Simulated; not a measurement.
# Al3Ni5: altered inputs and their outcomes

Aim, for Al3Ni5: alter the input in ways that users do by mistake, and trace each outcome to its cause.

Method: DFT PBE, scalar-relativistic, plane waves, PAW.

3 further runs of the same task are left out: 2 that didn't finish, 1 set aside as unsound or not needed. Runs told in other sessions of the task aren't counted.

### Step 1. The system as given

It takes space group Cmmm (No. 65, orthorhombic). Conventional cell: a = 6.556 Å, b = 7.401 Å, c = 3.725 Å, α = 90.00°, β = 90.00°, γ = 90.00°. Al (site symmetry mmm) is surrounded by 8 Ni at 2.37 to 2.47 Å. Al (site symmetry m2m) is surrounded by 10 Ni at 2.44 to 2.53 Å and 2 Al at 2.78 Å. Around Ni (site symmetry mmm) lie 8 Ni at 2.47 to 2.60 Å and 4 Al at 2.48 Å. Ni (site symmetry 2/m) has 6 Al at 2.47 to 2.49 Å and 6 Ni at 2.47 to 2.63 Å in its first shell of neighbours. Ni (site symmetry 2mm) is surrounded by 6 Al at 2.37 to 2.53 Å and 6 Ni at 2.60 to 2.63 Å.

Coordinates:

```
Al Ni
1.0
     3.27785   -3.70047    0.00000
     3.27785    3.70047    0.00000
     0.00000    0.00000    3.72527
Al Ni
3 5
Direct
  0.50000 0.50000 0.00000
  0.77874 0.22126 0.50000
  0.22126 0.77874 0.50000
  0.00000 0.00000 0.00000
  0.00000 0.50000 0.00000
  0.50000 0.00000 0.00000
  0.27589 0.27589 0.50000
  0.72411 0.72411 0.50000
```

Source of the structure: the Materials Project (structure only). It is taken as it stands there.

### Step 2. The base run, which the others are set against

The input, input.yaml:

```yaml
crystal:
  lattice:
    - [3.2778494058, -3.7004715487, 0.0]
    - [3.2778494058, 3.7004715487, 0.0]
    - [0.0, 0.0, 3.72527337]
  atoms:
    - { symbol: Al, position: [0.5, 0.5, 0.0] }
    - { symbol: Al, position: [0.77873701, 0.22126299, 0.5] }
    - { symbol: Al, position: [0.22126299, 0.77873701, 0.5] }
    - { symbol: Ni, position: [0.0, 0.0, 0.0] }
    - { symbol: Ni, position: [0.0, 0.5, 0.0] }
    - { symbol: Ni, position: [0.5, 0.0, 0.0] }
    - { symbol: Ni, position: [0.27589205, 0.27589205, 0.5] }
    - { symbol: Ni, position: [0.72410795, 0.72410795, 0.5] }
basis:
  ecutwfc: 420
kpoints:
  mp_grid: { grid: [8, 8, 10] }
hamiltonian:
  xc: pbe
scf:
  occupations: { method: gaussian, width: 0.1 }
output:
  forces: true
  stress: true
  eigenvalues: true
  populations: true
  write_density: true
  write_potential: true
  elf: true
  volumetric_format: npy
```


The trials below also drop the population analysis, and some take a cap on SCF cycles, a coarser mesh or a wider smearing so that they end quickly.

### Step 3. Trial 1: the input is changed

Changes to input.yaml since step 2:

```diff
@@ -22,2 +22,3 @@
   occupations: { method: gaussian, width: 0.1 }
+  max_iter: 2
 output:
@@ -26,6 +27 @@
   eigenvalues: true
-  populations: true
-  write_density: true
-  write_potential: true
-  elf: true
-  volumetric_format: npy
```

Started as:

```
$ dft run input.yaml --threads 2 --pin off --max-ram 5120MiB --backend cpu --events-out ev --progress --plain --runs-dir out
```

Log:

```text
Warning: RAYON_NUM_THREADS=2 ignored (pool sized by the plan → 2); use --threads N
Engine: dft, x86_64-unknown-linux-gnu
Pseudopotentials: kind: paw
Pseudopotential: Al, paw, valence charge 3, recommended cutoff 420 eV (normal), Al.paw
Pseudopotential: Ni, paw, valence charge 18, recommended cutoff 420 eV (normal), Ni.paw
Functional definition: PBE
  parameter kappa = 0.804
  parameter beta = 0.06672455060314922
  exchange = pbe_x(kappa = kappa, mu = beta*pi^2/3)
  correlation = pbe_c(beta = beta)
Crystal: 8 atoms, lattice volume = 90.372 Å³
Basis set: ecut = 420 eV, 1775 PW (Γ), exchange–correlation on 72×72×50 points (8 copies of the dense FFT grid, shifted against one another)
Bands: 60, of which v1, the nominal top of the filled ones, is band 50 counted from 1 (49 counted from 0)
Symmetry: 8 space group operations
Space group: Cmmm (ITA 65), of the structure as read, at distance tolerance 4.5e-5 Å
k-points: 126 of 640
Non-local potential: Al, projectors of the file, l = 0: 2, l = 1: 2, l = 2: 1
Non-local potential: Ni, projectors of the file, l = 0: 3, l = 1: 2, l = 2: 3, l = 3: 1
PAW form: soft (Blöchl's): semilocal exchange-correlation on the pseudo side does not see the compensation charge
PAW one-centre angular grid: Al, 110 points (default); XC on 64 Gauss nodes
PAW one-centre angular grid: Ni, 590 points (default); XC on 64 Gauss nodes
Initial density: superposition of atomic densities (neutral atoms: chi_scale 0, normalization atom), corrected by the library's trained network
Initial wavefunctions: pseudopotential atomic-orbital guess
Functional: x = pbe(κ = 0.804, μ = 0.2195149727645171), c = pbe(β = 0.06672455060314922)
SCF iter   1: F=—  HF=-30815.552287 eV  |F-HF|=—  |Δ(HF+E_count)|=         —  Δρ=1.03e-2  dr2=7.48e-2  ethr=1.77e-3  ⟨swp⟩=6.8  Hψ=72466  notcnv=0
preconditioner: auto → Kerker (q_TF=auto, 2.770 Å⁻¹)  [metal: Δε(μ)=0.005 eV  Ē_g=6.962 eV  σ=0.100 eV  W_gap=0.03  n_scr=34 (ndim 8)  ℏωp=30.0 eV  f_vac=0.000  D(μ)=4.08/eV (n_scr^D=34)]
SCF iter   2: F=—  HF=-30815.547965 eV  |F-HF|=—  |Δ(HF+E_count)|=   4.32e-3  Δρ=3.38e-3  dr2=1.05e-2  ethr=7.55e-5  ⟨swp⟩=4.3  Hψ=40240  notcnv=0
Error: did not converge after 2 iterations: dr2 = 1.05e-2 (threshold 1.00e-7), under the density mixer `msr1`, which `scf.mixing.algorithm: auto` chose by the deck's other keys (type `scf.mixing.algorithm: msr1` to keep it); raise `scf.max_iter`, which need not help a stalled SCF, or adjust the mixing (`scf.mixing`) or, under a smearing, its width (`scf.occupations.width`, in either direction: another width is another result); this SCF holds its density and magnetisation to the symmetry operations that it keeps, and cannot end on a state that breaks one of them: if the state sought breaks one, re-run with `crystal.symmetry.detect: false`, without `crystal.symmetry.time_reversal: true`, on a non-collinear deck whose state breaks time reversal, with `crystal.symmetry.time_reversal: false` beside it (there exact exchange or a DFT+U term alone can polarise the run; a magnetic state wants starting moments), where the deck allows it (that run may end on another state, and need not converge either); this run sums exchange and correlation on more points than the dense box has (`basis.xc_grid`), where a deck that converges on the dense box may not converge: try another level (where the key is left out runs that use forces, runs that use the stress, dielectric runs by a finite field, finite-displacement phonons, runs of phonons.displacement_patterns under a GGA or a meta-GGA, phonons by method: dfpt, dielectric runs by the response, runs on support functions, runs on PAW files under a meta-GGA or a hybrid on one, runs at kind: all_electron or under a hybrid on a GGA, runs under a text's formulas of a gradient, and runs on PAW files that evaluate rPW86 or Becke's exchange or LYP's correlation can take a finer level, which can go by the root key accuracy; a number is taken as typed), or, where it is served, `1`, the dense box, on which forces and the stress change with where the atoms sit on the grid; a lower level also moves a field's Born charges, by the response (dielectric, § Limitations, in the input reference) or by a finite field; under a meta-GGA, try another mixer (`scf.mixing.algorithm: anderson` or `broyden`); mind that the stability of the state on which such a run converges can go unchecked at the default of `scf.lower_state_search`; see `basis.xc_grid`, Limitations — the other mixer that `auto` picks from is left to try (`scf.mixing.algorithm: broyden`); it can need more iterations, either can converge an SCF that the other leaves open, and the two can end on different states; the input reference at `scf.mixing.algorithm` says more, and from which start to try it
```

Run time: 31 s. Hardware: 2 threads of Intel Xeon at 2.50GHz (Skylake/Cascade Lake), shared host; peak memory 0.71 GiB.

Cause: The run ended without meeting its threshold. The fault is too few SCF iterations allowed. The limit came before the density residual met its threshold. The cure is a higher limit, or the default one.

### Step 4. Trial 2: the input is changed

Changes to input.yaml since step 2:

```diff
@@ -15,3 +15,3 @@
 basis:
-  ecutwfc: 420
+  ecutwfc: 130
 kpoints:
@@ -22,2 +22,3 @@
   occupations: { method: gaussian, width: 0.1 }
+  max_iter: 52
 output:
@@ -26,6 +27 @@
   eigenvalues: true
-  populations: true
-  write_density: true
-  write_potential: true
-  elf: true
-  volumetric_format: npy
```

Started as:

```
$ dft run input.yaml --threads 2 --pin off --max-ram 5120MiB --backend cpu --events-out ev --progress --plain --runs-dir out
```

Log, shortened:

```text
Warning: basis.ecutwfc = 130 eV is below the records' recommended 420 eV, and the density's cutoff is lower with it unless basis.ecutrho_ratio is high enough to keep the records' density cutoff: compare with a run at a higher cutoff
Warning: RAYON_NUM_THREADS=2 ignored (pool sized by the plan → 2); use --threads N
[...]
Pseudopotentials: kind: paw
Pseudopotential: Al, paw, valence charge 3, recommended cutoff 420 eV (normal), Al.paw
Pseudopotential: Ni, paw, valence charge 18, recommended cutoff 420 eV (normal), Ni.paw
Functional definition: PBE
[...]
Crystal: 8 atoms, lattice volume = 90.372 Å³
Basis set: ecut = 130 eV, 307 PW (Γ), exchange–correlation on 40×40×30 points (8 copies of the dense FFT grid, shifted against one another)
Bands: 60, of which v1, the nominal top of the filled ones, is band 50 counted from 1 (49 counted from 0)
Symmetry: 8 space group operations
Space group: Cmmm (ITA 65), of the structure as read, at distance tolerance 4.5e-5 Å
k-points: 126 of 640
[...]
SCF iter  13: F=-29869.444629 eV  HF=-29869.444629 eV  |F-HF|=1.58e-8  |Δ(HF+E_count)|=   2.89e-8  Δρ=8.10e-6  dr2=4.28e-8  ethr=1.01e-10  ⟨swp⟩=10.2  Hψ=26238  notcnv=0
[...]
SCF converged after 13 iterations
Free energy (F): -29869.444629 eV
[...]
E sigma→0 (E₀):  -29869.435778 eV
Entropy (-TS):   -0.017702 eV (-2.213 meV/atom)
Fermi energy:    16.996038 eV
[...]
--- Forces (eV/Å), atoms counted from 1 ---
  atom   1  Al     0.00000000    -0.00000000     0.00000000
  atom   2  Al    -0.00000000     1.04256655     0.00000000
  atom   3  Al     0.00000000    -1.04256655    -0.00000000
  atom   4  Ni    -0.00000000    -0.00000000     0.00000000
  atom   5  Ni    -0.00000000     0.00000000     0.00000000
  atom   6  Ni     0.00000000    -0.00000000     0.00000000
  atom   7  Ni     4.61768214     0.00000000    -0.00000000
  atom   8  Ni    -4.61768214    -0.00000000     0.00000000
[...]
--- Stress (GPa, compression-positive) ---
       33.185769      -0.000000      -0.000000
       -0.000000      93.624933       0.000000
       -0.000000       0.000000      76.992323
  P = ⅓ Tr σ = 67.9343 GPa (679.343 kbar)
--- Band table (eV; the first three rows and the last of 126) ---
[...]
```

Run time: 17 s. Hardware: 2 threads of Intel Xeon at 2.50GHz (Skylake/Cascade Lake), shared host; peak memory 0.44 GiB.

Cause: The run ends without an error, yet its numbers are not those of the crystal and state that were meant. The fault is a cutoff far under the potentials' need. The plane waves can't represent the pseudo-wavefunctions. It gives an energy at zero smearing 118 eV per atom above the sound run's, a pressure of 67.9 GPa against 6.9 and a largest force of 4.62 eV/Å against 0.04. The cure is the recommended cutoff.

### Step 5. Trial 3: an altered input

Changes to input.yaml since step 2:

```diff
@@ -19,3 +19,3 @@
 hamiltonian:
-  xc: pbe
+  xc: PW91x
 scf:
@@ -26,6 +26 @@
   eigenvalues: true
-  populations: true
-  write_density: true
-  write_potential: true
-  elf: true
-  volumetric_format: npy
```

Started as:

```
$ dft run input.yaml --threads 2 --pin off --max-ram 5120MiB --backend cpu --events-out ev --progress --plain --runs-dir out
```

Log:

```text
Error: YAML parse error: error: line 20 column 7: hamiltonian.xc: unknown variant `PW91x`, expected one of `lda`, `lda-pw`, `pw92`, `pbe`, `pbesol`, `rpbe`, `revpbe`, `blyp`, `pbe0`, `revpbe0`, `b3lyp`, `b3lyp5`, `hse06`, `wpbeh`, `hiss`, `lc_wpbe`, `cam_b3lyp`, `hf`, `r2scan`, `r2scanh`, `r2scan0`, `r2scan50`
  --> <input>:20:7
   |
18 |   mp_grid: { grid: [8, 8, 10] }
19 | hamiltonian:
20 |   xc: PW91x
   |       ^ hamiltonian.xc: unknown variant `PW91x`, expected one of `lda`, `lda-pw`, `pw92`, `pbe`, `pbesol`, `rpbe`, `revpbe`, `blyp`, `pbe0`, `revpbe0`, `b3lyp`, `b3lyp5`, `hse06`, `wpbeh`, `hiss`, `lc_wpbe`, `cam_b3lyp`, `hf`, `r2scan`, `r2scanh`, `r2scan0`, `r2scan50`
21 | scf:
22 |   occupations: { method: gaussian, width: 0.1 }
   |
```

Wall time 0.05 s (2 threads of Intel Xeon at 2.50GHz (Skylake/Cascade Lake), shared host); peak memory 0.026 GiB.

Cause: The program refused the input before any cycle. The fault is a functional's name that the program doesn't know. The name isn't in the program's list. The cure is a listed name.

### Step 6. Summary of results

| quantity | value |
| --- | --- |
| trial 1 | too few SCF iterations allowed: not converged |
| trial 2 | a cutoff far under the potentials' need: converged, wrong result |
| trial 3 | a functional's name that the program doesn't know: refused |

In words: Of the 3 altered inputs in this session: 1 refused, 1 not converged or ended by an error and 1 finished with a wrong result. Those that finish are the dangerous kind: their numbers look like results, and only the log's warnings or a comparison with a sound run give them away. The settings are coarse, so take the values as rough. The final runs have no spin polarisation, so a magnetic state may lie lower.
